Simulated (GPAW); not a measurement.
Crystal: TeAs2.

```
CELL_PARAMETERS angstrom
-3.55645 3.55645 2.94052
3.55645 -3.55645 2.94052
3.55645 3.55645 -2.94052
ATOMIC_POSITIONS crystal
Te 0.00000 0.00000 0.00000
Te 0.75000 0.25000 0.50000
As 0.87500 0.62500 0.25000
As 0.37500 0.62500 0.75000
As 0.37500 0.12500 0.75000
As 0.37500 0.62500 0.25000
```

The cell comes from a database or a generator and needn't be the stable form of this composition.

| Item | Value |
| --- | --- |
| Program | GPAW 26.7.0 |
| Task | relaxation of cell and atoms |
| Functional | PBEsol |
| Potentials or basis | PAW data sets generated in the run's folder for this functional |
| Cutoff | 600 eV |
| Basis | pw |
| k mesh | 4 × 4 × 4 |
| Occupations | fermi-dirac, width 0.05 eV |
| Spin | no spin polarisation |

At the start: pressure -4.7 GPa; volume 24.80 Å³/atom.

Problem. How do energy, volume and symmetry change on relaxing?

Solution. Over 7 steps the energy falls by 29.8 meV/atom and the volume is 22.91 Å³/atom (-7.6 %); space group I4_1/amd (No. 141, to 0.05 Å).

Step by step:
```csv
step,energy change (eV),largest force (eV/Å),pressure (GPa),volume (Å³)
1,0.0000,0.0000,-4.70,148.77
2,-0.0226,0.0000,-4.42,148.00
3,-0.1677,0.0001,0.47,137.39
4,-0.1696,0.0000,-0.13,138.45
5,-0.1700,0.0000,-0.13,138.42
6,-0.1772,0.0002,0.00,137.08
7,-0.1786,0.0001,0.00,137.43
```

Final structure:
```yaml
crystal:
  lattice:
    - [-3.45111, 3.45111, 2.88482]
    - [3.45111, -3.45111, 2.88482]
    - [3.45111, 3.45111, -2.88482]
  atoms:
    - { symbol: Te, position: [0.00000, 0.00000, 0.00000] }
    - { symbol: Te, position: [0.75000, 0.25000, 0.50000] }
    - { symbol: As, position: [0.87500, 0.62500, 0.25000] }
    - { symbol: As, position: [0.37500, 0.62500, 0.75000] }
    - { symbol: As, position: [0.37500, 0.12500, 0.75000] }
    - { symbol: As, position: [0.37500, 0.62500, 0.25000] }
```

Caveat: the real-space grid changes only in steps as the cell moves.

Timing: the PBEsol cell relaxation behind this (6 atoms in its input) took 3.5 min of wall time on one thread of Intel Xeon Platinum 8488C (Sapphire Rapids). The host was shared with other jobs.
